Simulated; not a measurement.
# CsBe2BO3F2: the cell at several levels of theory, part 2 of 2

Plane waves. The steps go on from the part before.

**3. r2SCAN: cell and atoms**

It starts from the cell of step 2.

input.yaml

```yaml
crystal:
  lattice:
    - [3.890017687, -2.2459043527, -0.0059191825]
    - [3.890017687, 2.2459043527, -0.0059191825]
    - [-2.5820759162, 0.0, 7.3078885828]
  atoms:
    - { symbol: Cs, position: [0.008131007, -0.008131007, 0.0] }
    - { symbol: Be, position: [0.2003946691, 0.1841767931, 0.576862194] }
    - { symbol: Be, position: [0.8158232069, 0.7996053309, 0.423137806] }
    - { symbol: B, position: [0.5081031285, 0.4918968715, 0.5] }
    - { symbol: O, position: [0.2003973892, 0.4919012809, 0.5000037364] }
    - { symbol: O, position: [0.5080987191, 0.7996026108, 0.4999962636] }
    - { symbol: O, position: [0.815804418, 0.184195582, 0.5] }
    - { symbol: F, position: [0.7450754699, 0.7288280077, 0.2108397785] }
    - { symbol: F, position: [0.2711719923, 0.2549245301, 0.7891602215] }
kpoints:
  mp_grid: { grid: [6, 6, 6] }
hamiltonian:
  xc: r2scan
scf:
  occupations: { method: fermi_dirac, width: 0.02 }
relax:
  f_tol: 0.005
  cell: {}
output:
  write_density: true
  write_potential: true
  elf: true
  volumetric_format: npy
```

Run with:

```sh
$ dft run input.yaml --threads 2 --pin off --max-ram 20275MiB --backend cpu --events-out ev --progress --plain --runs-dir out
```

The log of the run:

```text
Engine: dft, x86_64-unknown-linux-gnu
Pseudopotentials: kind: paw
Pseudopotential: Cs, paw, valence charge 9, recommended cutoff 500 eV (meta_gga), Cs.paw
Pseudopotential: Be, paw, valence charge 2, recommended cutoff 500 eV (meta_gga), Be.paw
Pseudopotential: B, paw, valence charge 3, recommended cutoff 500 eV (meta_gga), B.paw
Pseudopotential: O, paw, valence charge 6, recommended cutoff 500 eV (meta_gga), O.paw
Pseudopotential: F, paw, valence charge 7, recommended cutoff 500 eV (meta_gga), F.paw
Functional definition: r2SCAN
  parameter k0 = 0.174
  parameter k1 = 0.065
  parameter a1 = 4.9479
  exchange = r2scan_x(k0 = k0, k1 = k1, a1 = a1)
  correlation = r2scan_c
Crystal: 9 atoms, lattice volume = 127.624 Å³
Basis set: ecut = 500 eV, 3261 PW (Γ), exchange–correlation on 144×144×240 points (64 copies of the dense FFT grid, shifted against one another)
Bands: 33, of which v1, the nominal top of the filled ones, is band 24 counted from 1 (23 counted from 0)
Symmetry: 2 space group operations
Space group: C2 (ITA 5), of the structure as read, at distance tolerance 5.0e-5 Å
k-points: 68 of 216 (time reversal used)
Non-local potential: Cs, projectors of the file, l = 0: 3, l = 1: 2, l = 2: 2, l = 3: 2
Non-local potential: Be, projectors of the file, l = 0: 2, l = 1: 2, l = 2: 1
Non-local potential: B, projectors of the file, l = 0: 2, l = 1: 2, l = 2: 1
Non-local potential: O, projectors of the file, l = 0: 2, l = 1: 2, l = 2: 1
Non-local potential: F, projectors of the file, l = 0: 2, l = 1: 2, l = 2: 1
PAW form: soft (Blöchl's): semilocal exchange-correlation on the pseudo side does not see the compensation charge
PAW frozen core: Cs, regenerated for the run's functional (the file was generated under x = pbe(κ = 0.804, μ = 0.2195149727645171), c = pbe(β = 0.06672455060314922))
PAW frozen core: Be, regenerated for the run's functional (the file was generated under x = pbe(κ = 0.804, μ = 0.2195149727645171), c = pbe(β = 0.06672455060314922))
PAW frozen core: B, regenerated for the run's functional (the file was generated under x = pbe(κ = 0.804, μ = 0.2195149727645171), c = pbe(β = 0.06672455060314922))
PAW frozen core: O, regenerated for the run's functional (the file was generated under x = pbe(κ = 0.804, μ = 0.2195149727645171), c = pbe(β = 0.06672455060314922))
PAW frozen core: F, regenerated for the run's functional (the file was generated under x = pbe(κ = 0.804, μ = 0.2195149727645171), c = pbe(β = 0.06672455060314922))
PAW one-centre angular grid: Cs, 302 points (default); XC on 160 Gauss nodes
PAW one-centre angular grid: Be, 302 points (default); XC on 255 of its mesh's 2635 points in the sphere
PAW one-centre angular grid: B, 302 points (default); XC on 160 Gauss nodes
PAW one-centre angular grid: O, 302 points (default); XC on 160 Gauss nodes
PAW one-centre angular grid: F, 302 points (default); XC on 160 Gauss nodes
Initial density: superposition of atomic densities (neutral atoms: chi_scale 0, normalization atom), corrected by the library's trained network
Initial wavefunctions: pseudopotential atomic-orbital guess
Functional: x = r2scan, c = r2scan; τ floored in thin density (d = 2e-4 eV/Å³)
SCF iter   1: F=—  HF=-9367.783184 eV  |F-HF|=—  |Δ(HF+E_count)|=         —  Δρ=7.43e-3  dr2=7.14e-2  dr2_τ=5.82e-1  ethr=1.77e-3  ⟨swp⟩=8.2  Hψ=12577  notcnv=0  defer=6
preconditioner: auto → Resta (q_TF=auto, 2.318 Å⁻¹)  ε∞=2.7  [insulator: Δε(μ)=6.451 eV  Ē_g=17.388 eV  σ=0.020 eV  W_gap=1.00  n_scr=28 (ndim 8)  ℏωp=22.8 eV  f_vac=0.145  D(μ)=0.00/eV (n_scr^D=0)  ε∞_Penn≈2.7]
SCF iter   2: F=—  HF=-9368.167724 eV  |F-HF|=—  |Δ(HF+E_count)|=   3.85e-1  Δρ=4.11e-3  dr2=1.66e-2  dr2_τ=1.38e-3  ethr=1.49e-4  ⟨swp⟩=3.0  Hψ=5365  notcnv=0  defer=127
SCF iter   3: F=—  HF=-9368.165381 eV  |F-HF|=—  |Δ(HF+E_count)|=   2.34e-3  Δρ=1.06e-3  dr2=1.86e-3  dr2_τ=1.77e-4  ethr=3.45e-5  ⟨swp⟩=2.5  Hψ=3590  notcnv=0  defer=127
SCF iter   4: F=—  HF=-9368.164978 eV  |F-HF|=—  |Δ(HF+E_count)|=   4.03e-4  Δρ=4.74e-4  dr2=2.29e-4  dr2_τ=2.88e-5  ethr=3.87e-6  ⟨swp⟩=2.5  Hψ=3999  notcnv=0  defer=127
SCF iter   5: F=—  HF=-9368.164936 eV  |F-HF|=—  |Δ(HF+E_count)|=   4.24e-5  Δρ=1.34e-4  dr2=3.91e-5  dr2_τ=2.34e-6  ethr=4.78e-7  ⟨swp⟩=2.0  Hψ=3417  notcnv=0  defer=127
SCF iter   6: F=—  HF=-9368.164930 eV  |F-HF|=—  |Δ(HF+E_count)|=   5.25e-6  Δρ=3.89e-5  dr2=2.21e-6  dr2_τ=1.94e-7  ethr=8.14e-8  ⟨swp⟩=2.0  Hψ=3381  notcnv=0  defer=127
SCF iter   7: F=-9368.164931 eV  HF=-9368.164931 eV  |F-HF|=6.21e-8  |Δ(HF+E_count)|=   5.71e-7  Δρ=8.25e-6  dr2=8.25e-8  dr2_τ=6.09e-9  ethr=2.08e-10  ⟨swp⟩=7.0  Hψ=14723  notcnv=0
SCF 1 converged in 7 iterations: F = -9368.164931 eV  dr2 = 8.25e-8
relax step   1: F+E_penalty+E_count = -9368.16493095 eV  Δ(F+E_penalty+E_count) = +0.000e0 eV  max|allowed force component| = 2.388e-1 eV/Å  Δτ_max = 0.0000 Å  P = -2.706 GPa  Ω = 127.624 Å³  (7 SCF iters, dr2 threshold 1.00e-7 eV, accepted)
Crystal: 9 atoms, lattice volume = 123.261 Å³
Basis set: ecut = 500 eV, 3109 PW (Γ), exchange–correlation on 144×144×240 points (64 copies of the dense FFT grid, shifted against one another)
Initial density: handed on by an earlier stage of this run
Initial wavefunctions: those handed on with the density
iter 1 solved again at ethr=3.27e-5 eV; its pass at ethr=3.10e-3 eV (dr2=1.57e-2 eV) is discarded
SCF iter   1: F=—  HF=-9368.314866 eV  |F-HF|=—  |Δ(HF+E_count)|=         —  Δρ=5.07e-3  dr2=1.58e-2  dr2_τ=2.62e-1  ethr=3.27e-5  ⟨swp⟩=3.6  Hψ=13648  notcnv=0
preconditioner: auto → Resta (q_TF=auto, 2.331 Å⁻¹)  ε∞=2.7  [insulator: Δε(μ)=6.775 eV  Ē_g=17.561 eV  σ=0.020 eV  W_gap=1.00  n_scr=28 (ndim 8)  ℏωp=23.2 eV  f_vac=0.117  D(μ)=0.00/eV (n_scr^D=0)  ε∞_Penn≈2.7]
SCF iter   2: F=—  HF=-9368.195609 eV  |F-HF|=—  |Δ(HF+E_count)|=   1.19e-1  Δρ=2.41e-3  dr2=3.54e-3  dr2_τ=5.75e-4  ethr=3.27e-5  ⟨swp⟩=4.0  Hψ=5232  notcnv=0
SCF iter   3: F=—  HF=-9368.196034 eV  |F-HF|=—  |Δ(HF+E_count)|=   4.24e-4  Δρ=5.83e-4  dr2=3.33e-4  dr2_τ=3.59e-5  ethr=7.37e-6  ⟨swp⟩=3.5  Hψ=4344  notcnv=0
SCF iter   4: F=—  HF=-9368.196154 eV  |F-HF|=—  |Δ(HF+E_count)|=   1.21e-4  Δρ=1.81e-4  dr2=3.52e-5  dr2_τ=2.67e-6  ethr=6.94e-7  ⟨swp⟩=2.0  Hψ=3333  notcnv=0
SCF iter   5: F=—  HF=-9368.196171 eV  |F-HF|=—  |Δ(HF+E_count)|=   1.65e-5  Δρ=8.60e-5  dr2=5.13e-6  dr2_τ=6.47e-7  ethr=7.34e-8  ⟨swp⟩=2.0  Hψ=3850  notcnv=0
SCF iter   6: F=-9368.196173 eV  HF=-9368.196173 eV  |F-HF|=1.85e-7  |Δ(HF+E_count)|=   1.85e-6  Δρ=2.04e-5  dr2=4.07e-7  dr2_τ=5.20e-8  ethr=1.87e-9  ⟨swp⟩=9.0  Hψ=14235  notcnv=0
SCF 2 converged in 6 iterations: F = -9368.196173 eV  dr2 = 4.07e-7
  Residual-converged pass: ⟨swp⟩=1.1  Hψ=2520  notcnv=0  max |occ|·‖R‖ = 7.0e-9 eV (tolerance 1.0e-8 eV)  dr2=4.07e-7  dr2_τ=5.20e-8  dr2_onsite=2.45e-8  max |Δocc| = 0.0e0
relax step   2: F+E_penalty+E_count = -9368.19617282 eV  Δ(F+E_penalty+E_count) = -3.124e-2 eV  max|allowed force component| = 2.386e-1 eV/Å  Δτ_max = 0.0438 Å  P = -0.960 GPa  Ω = 123.261 Å³  energy of the carried Pulay correction = +1.581e-3 eV  (6 SCF iters, dr2 threshold 9.00e-7 eV, accepted)
Crystal: 9 atoms, lattice volume = 122.388 Å³
Basis set: ecut = 500 eV, 3079 PW (Γ), exchange–correlation on 144×144×240 points (64 copies of the dense FFT grid, shifted against one another)
iter 1 solved again at ethr=4.85e-6 eV; its pass at ethr=3.10e-3 eV (dr2=2.33e-3 eV) is discarded
SCF iter   1: F=—  HF=-9368.196321 eV  |F-HF|=—  |Δ(HF+E_count)|=         —  Δρ=2.30e-3  dr2=2.22e-3  dr2_τ=4.86e-2  ethr=4.85e-6  ⟨swp⟩=3.2  Hψ=11341  notcnv=0
preconditioner: auto → Resta (q_TF=auto, 2.334 Å⁻¹)  ε∞=2.8  [insulator: Δε(μ)=6.704 eV  Ē_g=17.553 eV  σ=0.020 eV  W_gap=1.00  n_scr=28 (ndim 8)  ℏωp=23.3 eV  f_vac=0.122  D(μ)=0.00/eV (n_scr^D=0)  ε∞_Penn≈2.8]
SCF iter   2: F=—  HF=-9368.202038 eV  |F-HF|=—  |Δ(HF+E_count)|=   5.72e-3  Δρ=1.04e-3  dr2=3.32e-4  dr2_τ=1.17e-4  ethr=4.63e-6  ⟨swp⟩=3.0  Hψ=4875  notcnv=0
SCF iter   3: F=—  HF=-9368.202168 eV  |F-HF|=—  |Δ(HF+E_count)|=   1.31e-4  Δρ=3.73e-4  dr2=6.05e-5  dr2_τ=1.28e-5  ethr=6.93e-7  ⟨swp⟩=2.0  Hψ=3774  notcnv=0
SCF iter   4: F=—  HF=-9368.202184 eV  |F-HF|=—  |Δ(HF+E_count)|=   1.53e-5  Δρ=6.28e-5  dr2=3.81e-6  dr2_τ=4.87e-7  ethr=1.26e-7  ⟨swp⟩=3.0  Hψ=4311  notcnv=0
SCF iter   5: F=-9368.202184 eV  HF=-9368.202184 eV  |F-HF|=3.25e-7  |Δ(HF+E_count)|=   2.84e-7  Δρ=2.98e-5  dr2=5.57e-7  dr2_τ=8.20e-8  ethr=1.87e-9  ⟨swp⟩=9.0  Hψ=14323  notcnv=0
SCF 3 converged in 5 iterations: F = -9368.202184 eV  dr2 = 5.57e-7
relax step   3: F+E_penalty+E_count = -9368.20218442 eV  Δ(F+E_penalty+E_count) = -6.012e-3 eV  max|allowed force component| = 5.874e-2 eV/Å  Δτ_max = 0.0195 Å  P = +0.110 GPa  Ω = 122.388 Å³  energy of the carried Pulay correction = +1.904e-3 eV  (5 SCF iters, dr2 threshold 9.00e-7 eV, accepted)
Crystal: 9 atoms, lattice volume = 122.487 Å³
Basis set: ecut = 500 eV, 3085 PW (Γ), exchange–correlation on 144×144×240 points (64 copies of the dense FFT grid, shifted against one another)
iter 1 solved again at ethr=8.03e-8 eV; its pass at ethr=3.10e-3 eV (dr2=3.86e-5 eV) is discarded
SCF iter   1: F=—  HF=-9368.202240 eV  |F-HF|=—  |Δ(HF+E_count)|=         —  Δρ=3.42e-4  dr2=3.58e-5  dr2_τ=1.12e-3  ethr=8.03e-8  ⟨swp⟩=2.3  Hψ=10636  notcnv=0
preconditioner: auto → Resta (q_TF=auto, 2.334 Å⁻¹)  ε∞=2.8  [insulator: Δε(μ)=6.674 eV  Ē_g=17.532 eV  σ=0.020 eV  W_gap=1.00  n_scr=28 (ndim 8)  ℏωp=23.2 eV  f_vac=0.125  D(μ)=0.00/eV (n_scr^D=0)  ε∞_Penn≈2.8]
SCF iter   2: F=—  HF=-9368.202372 eV  |F-HF|=—  |Δ(HF+E_count)|=   1.32e-4  Δρ=1.63e-4  dr2=6.32e-6  dr2_τ=2.74e-6  ethr=7.45e-8  ⟨swp⟩=2.0  Hψ=4209  notcnv=0
SCF iter   3: F=—  HF=-9368.202376 eV  |F-HF|=—  |Δ(HF+E_count)|=   4.36e-6  Δρ=4.48e-5  dr2=7.32e-7  dr2_τ=2.13e-7  ethr=1.32e-8  ⟨swp⟩=2.1  Hψ=3880  notcnv=0
SCF iter   4: F=-9368.202376 eV  HF=-9368.202376 eV  |F-HF|=2.25e-9  |Δ(HF+E_count)|=   3.44e-7  Δρ=6.49e-6  dr2=3.75e-8  dr2_τ=4.51e-9  ethr=4.49e-10  ⟨swp⟩=8.0  Hψ=12958  notcnv=0
SCF 4 converged in 4 iterations: F = -9368.202376 eV  dr2 = 3.75e-8
relax step   4: F+E_penalty+E_count = -9368.20237630 eV  Δ(F+E_penalty+E_count) = -1.919e-4 eV  max|allowed force component| = 7.467e-3 eV/Å  Δτ_max = 0.0029 Å  P = -0.013 GPa  Ω = 122.487 Å³  energy of the carried Pulay correction = +1.867e-3 eV  (4 SCF iters, dr2 threshold 2.16e-7 eV, accepted)
Crystal: 9 atoms, lattice volume = 122.503 Å³
iter 1 solved again at ethr=4.05e-9 eV; its pass at ethr=3.10e-3 eV (dr2=1.95e-6 eV) is discarded
SCF iter   1: F=—  HF=-9368.202368 eV  |F-HF|=—  |Δ(HF+E_count)|=         —  Δρ=5.75e-5  dr2=2.40e-6  dr2_τ=2.57e-5  ethr=4.05e-9  ⟨swp⟩=2.4  Hψ=10197  notcnv=0
preconditioner: auto → Resta (q_TF=auto, 2.334 Å⁻¹)  ε∞=2.8  [insulator: Δε(μ)=6.676 eV  Ē_g=17.533 eV  σ=0.020 eV  W_gap=1.00  n_scr=28 (ndim 8)  ℏωp=23.2 eV  f_vac=0.125  D(μ)=0.00/eV (n_scr^D=0)  ε∞_Penn≈2.8]
SCF iter   2: F=—  HF=-9368.202378 eV  |F-HF|=—  |Δ(HF+E_count)|=   9.10e-6  Δρ=2.82e-5  dr2=6.25e-7  dr2_τ=6.08e-8  ethr=4.05e-9  ⟨swp⟩=2.0  Hψ=3876  notcnv=0
SCF iter   3: F=—  HF=-9368.202377 eV  |F-HF|=—  |Δ(HF+E_count)|=   4.21e-8  Δρ=8.47e-6  dr2=7.73e-8  dr2_τ=1.17e-8  ethr=1.30e-9  ⟨swp⟩=2.8  Hψ=3668  notcnv=0
SCF iter   4: F=—  HF=-9368.202377 eV  |F-HF|=—  |Δ(HF+E_count)|=   5.70e-9  Δρ=2.57e-6  dr2=7.87e-9  dr2_τ=6.82e-10  ethr=1.61e-10  ⟨swp⟩=2.0  Hψ=3718  notcnv=0
SCF iter   5: F=-9368.202377 eV  HF=-9368.202377 eV  |F-HF|=3.82e-10  |Δ(HF+E_count)|=   3.94e-9  Δρ=9.49e-7  dr2=8.95e-10  dr2_τ=8.02e-11  ethr=7.26e-12  ⟨swp⟩=7.0  Hψ=11281  notcnv=0
SCF 5 converged in 5 iterations: F = -9368.202377 eV  dr2 = 8.95e-10
relax step   5: F+E_penalty+E_count = -9368.20237747 eV  Δ(F+E_penalty+E_count) = -1.165e-6 eV  max|allowed force component| = 2.865e-3 eV/Å  Δτ_max = 0.0004 Å  P = -0.007 GPa  Ω = 122.503 Å³  energy of the carried Pulay correction = +1.861e-3 eV  (5 SCF iters, dr2 threshold 3.48e-9 eV, accepted)
Initial wavefunctions: pseudopotential atomic-orbital guess (no wavefunctions were taken with the density)
iter 1 solved again at ethr=5.55e-8 eV; its pass at ethr=3.10e-3 eV (dr2=2.66e-5 eV) is discarded
SCF iter   1: F=—  HF=-9368.200105 eV  |F-HF|=—  |Δ(HF+E_count)|=         —  Δρ=1.38e-4  dr2=2.25e-6  dr2_τ=9.14e-6  ethr=5.55e-8  ⟨swp⟩=4.0  Hψ=20582  notcnv=0
preconditioner: auto → Resta (q_TF=auto, 2.334 Å⁻¹)  ε∞=2.8  [insulator: Δε(μ)=6.677 eV  Ē_g=17.533 eV  σ=0.020 eV  W_gap=1.00  n_scr=28 (ndim 8)  ℏωp=23.2 eV  f_vac=0.125  D(μ)=0.00/eV (n_scr^D=0)  ε∞_Penn≈2.8]
SCF iter   2: F=—  HF=-9368.200113 eV  |F-HF|=—  |Δ(HF+E_count)|=   7.71e-6  Δρ=6.98e-5  dr2=6.27e-7  dr2_τ=1.03e-6  ethr=4.68e-9  ⟨swp⟩=2.6  Hψ=3922  notcnv=0
SCF iter   3: F=—  HF=-9368.200114 eV  |F-HF|=—  |Δ(HF+E_count)|=   1.51e-6  Δρ=1.47e-5  dr2=9.80e-8  dr2_τ=2.77e-8  ethr=1.31e-9  ⟨swp⟩=2.0  Hψ=3820  notcnv=0
SCF iter   4: F=—  HF=-9368.200114 eV  |F-HF|=—  |Δ(HF+E_count)|=   4.67e-9  Δρ=1.45e-6  dr2=1.07e-9  dr2_τ=3.23e-10  ethr=2.04e-10  ⟨swp⟩=2.0  Hψ=3833  notcnv=0
SCF iter   5: F=—  HF=-9368.200114 eV  |F-HF|=—  |Δ(HF+E_count)|=   1.12e-9  Δρ=4.17e-7  dr2=1.02e-10  dr2_τ=4.05e-11  ethr=1.00e-12  ⟨swp⟩=7.7  Hψ=11793  notcnv=0
SCF iter   6: F=-9368.200114 eV  HF=-9368.200114 eV  |F-HF|=5.46e-12  |Δ(HF+E_count)|=  6.55e-11  Δρ=1.66e-7  dr2=1.99e-11  dr2_τ=2.32e-12  ethr=1.00e-12  ⟨swp⟩=6.0  Hψ=9998  notcnv=0
SCF 6 converged in 6 iterations: F = -9368.200114 eV  dr2 = 1.99e-11
relax step   6: F+E_penalty+E_count = -9368.20011418 eV  Δ(F+E_penalty+E_count) = +2.263e-3 eV  max|allowed force component| = 3.209e-3 eV/Å  Δτ_max = 0.0000 Å  P = +0.011 GPa  Ω = 122.503 Å³  stress off target by 3.15e-2 GPa  SCF on the basis re-selected at this cell (its energy is not comparable with the rows above)  (6 SCF iters)
basis re-selected at this cell: Δ(F+E_penalty+E_count) = +2.263e-3 eV, ΔP = +0.019 GPa vs the last step (what re-selecting the basis moved, of the pressure what is left beyond the Pulay correction that the steps carried, after the strain that the cell walked since its last selection, with what the two solves' SCF thresholds leave and, on support functions, any second-order correction that the steps lacked; it is no measure of the basis error at this ecutwfc). This SCF's stress stands 3.15e-2 GPa from its target on what of the cell is left free (relax.cell.stress_tol is 5.00e-2 GPa) and its largest allowed force component is 3.21e-3 eV/Å (relax.f_tol is 5.00e-3 eV/Å): within both
SCF converged after 6 iterations
Free energy (F): -9368.200114 eV
Harris-Foulkes:  -9368.200114 eV  (|F-HF|=5.46e-12)
Internal energy: -9368.200114 eV  (E = F + TS)
E sigma→0 (E₀):  -9368.200114 eV
Fermi energy:    5.134691 eV
--- Per-component energies (eV) ---
  E_band       = -255.276769
  E_kinetic    = 1189.442440
  E_local      = -3429.591814  (includes V_loc(G=0)·N_el)
  E_nonlocal   = 338.248375
  E_hartree    = 1327.152480
  E_xc         = -612.846607
  E_vxc        = -777.877072  (∫ρ·V_xc dr)
  E_paw        = -6184.626663  (= ΣΔE_a)
  E_vpaw       = -279.258537  (= ΣTr[D̂ρ^β])
  E_aug_tail   = 0.005243  (compensation charges beyond the density's cutoff)
  E_vtau       = 49.449447  (kinetic-family band-sum trace: ∫τ·v_τ [+ j·A + Jᵃ·Aᵃ] dr)
  E_ewald      = -1995.832344
  E_core_change = -0.151223  (= ΣΔE_core)
  E_smearing   = -0.000000  (= −TS)
  E_closure    = -0.000000  (closes the sum)
  Σ components = -9368.200114   (vs F -9368.200114, Δ=0.00e0)
--- Forces (eV/Å), atoms counted from 1 ---
  atom   1  Cs    -0.00000000    -0.00000311     0.00000000
  atom   2  Be    -0.00000996     0.00006353    -0.00320932
  atom   3  Be     0.00000996     0.00006353     0.00320932
  atom   4  B      0.00000000     0.00009680    -0.00000000
  atom   5  O     -0.00087950     0.00043062     0.00000067
  atom   6  O      0.00087950     0.00043062    -0.00000067
  atom   7  O      0.00000000    -0.00109572    -0.00000000
  atom   8  F     -0.00000309    -0.00000409    -0.00116721
  atom   9  F      0.00000309    -0.00000409     0.00116721
  max |Σ_I F_I| component: 2.19e-5 eV/Å
--- Stress (GPa, compression-positive) ---
        0.001440       0.000000       0.000023
        0.000000       0.001565      -0.000000
        0.000061      -0.000000       0.031468
  P = ⅓ Tr σ = 0.0115 GPa (0.115 kbar)
--- Band table (eV; the first three rows and the last of 68) ---
  k-point 0: bands = ["-19.9732", "-19.8791", "-17.9716", "-16.6008", "-16.0352", "-16.0352", "-4.4357", "-3.9159", "-3.9159", "-3.2457", "-2.9942", "-2.9942", "-2.5109", "-1.1037", "-0.6992", "-0.2735", "-0.2735", "-0.0960", "0.1301", "0.1301", "1.0707", "1.0707", "1.7571", "1.7571", "8.4528", "10.3935", "10.5565", "11.7307", "11.7307", "12.9309", "13.4875", "13.4875", "14.9828"]
  k-point 1: bands = ["-19.9674", "-19.8853", "-17.9713", "-16.6008", "-16.0353", "-16.0352", "-4.4356", "-3.9201", "-3.9180", "-3.2304", "-2.9892", "-2.9825", "-2.5224", "-1.0683", "-0.7126", "-0.3731", "-0.2581", "-0.1452", "0.0747", "0.2863", "1.0153", "1.0928", "1.7542", "1.7679", "8.6281", "10.2552", "10.7740", "11.6773", "11.7698", "12.4352", "13.4419", "13.5606", "14.8438"]
  k-point 2: bands = ["-19.9517", "-19.9017", "-17.9707", "-16.6008", "-16.0353", "-16.0353", "-4.4353", "-3.9263", "-3.9242", "-3.1981", "-2.9725", "-2.9658", "-2.5466", "-0.9815", "-0.7469", "-0.4419", "-0.3652", "-0.2520", "0.1898", "0.3733", "0.9807", "1.0683", "1.7617", "1.7754", "9.0804", "10.1355", "11.0294", "11.6077", "11.6626", "11.7543", "13.4538", "13.5768", "14.4509"]
  k-point 67: bands = ["-19.8933", "-19.8907", "-17.5115", "-16.6296", "-16.5720", "-16.2091", "-4.6603", "-3.7223", "-3.3193", "-3.2636", "-3.0535", "-2.3797", "-2.0228", "-1.6064", "-1.2210", "-0.7504", "-0.4629", "0.1760", "0.2174", "0.5377", "0.5574", "1.0477", "1.2852", "1.5468", "9.3032", "11.1836", "11.2064", "11.3549", "11.8363", "12.8821", "13.7637", "14.8560", "14.9005"]
--- Relaxed structure (5 steps of the walk, 5 accepted, 1 SCFs on fresh bases) ---
  F+E_penalty+E_count = -9368.20011418 eV   max|allowed force component| = 3.209e-3 eV/Å   (the final SCF, on the basis selected at the relaxed cell)
  cell:  # Å, volume = 122.5034 Å³
    - [3.8614763624951727, -2.229429355273373, -0.005925744604300757]
    - [3.8614763624951727, 2.229429355273373, -0.005925744604300757]
    - [-2.5634309966629685, 0.0, 7.118868439981251]
  atoms:
    - { symbol: Cs, position: [0.008113925727416238, -0.008113925727416238, 0.0] }
    - { symbol: Be, position: [0.20062721013754123, 0.18440538298283654, 0.5775498356694577] }
    - { symbol: Be, position: [0.8155946170171631, 0.7993727898624583, 0.4224501643305425] }
    - { symbol: B, position: [0.5081092006883545, 0.4918907993116451, 0.5] }
    - { symbol: O, position: [0.200204624549243, 0.49189225974452655, 0.5000024552015099] }
    - { symbol: O, position: [0.5081077402554732, 0.7997953754507566, 0.49999754479849007] }
    - { symbol: O, position: [0.8160136968898919, 0.1839863031101081, 0.5] }
    - { symbol: F, position: [0.7438397514353234, 0.7276107667004077, 0.20717176070604865] }
    - { symbol: F, position: [0.2723892332995922, 0.2561602485646763, 0.7928282392939512] }
```

Wall time 90 s (2 threads of AMD EPYC 7R13 (Zen 3), shared host); peak memory 1.1 GiB.

Step by step:

```
step  energy change (meV/atom)  largest force (eV/Å)  pressure (GPa)  volume (Å³/atom)
   1                       0.0                0.2388           -2.71            14.180
   2                      -3.5                0.2386           -0.96            13.696
   3                      -4.1                0.0587            0.11            13.599
   4                      -4.2                0.0075           -0.01            13.610
   5                      -4.2                0.0029           -0.01            13.611
   6                      -3.9                0.0032            0.01            13.611
```

Step 6 solves the same cell on a plane-wave basis chosen anew, so the energy can jump there without a move.

The table lists every geometry solved, with passes on a fresh basis, whose energies don't compare exactly with the rows above.

|  | before | after | change |
| --- | --- | --- | --- |
| a (Å) | 4.492 | 4.459 | -0.73 % |
| c (Å) | 21.912 | 21.345 | -2.59 % |
| volume (Å³/atom) | 14.180 | 13.611 | -4.01 % |
| shortest distance (Å) | 1.382 | 1.373 | -0.67 % |
| space group | R32 | R32 | same |

**4. The cells side by side**

This closing draws on all 2 parts.

| level | a (Å) | c (Å) | volume (Å³/atom) | space group | SCF geometries |
| --- | --- | --- | --- | --- | --- |
| PBE | 4.492 | 21.912 | 14.180 | R32 | 13 |
| r2SCAN | 4.459 | 21.345 | 13.611 | R32 | 6 |

**Reading.** The first relaxation changed the volume by +5.0 % from the start. The volume runs from r2SCAN (least) to PBE (most), a spread of 4.2 %, or 1.4 % in length if all axes shared it alike. The meshes differ: PBE 6×6×4, r2SCAN 6×6×6.
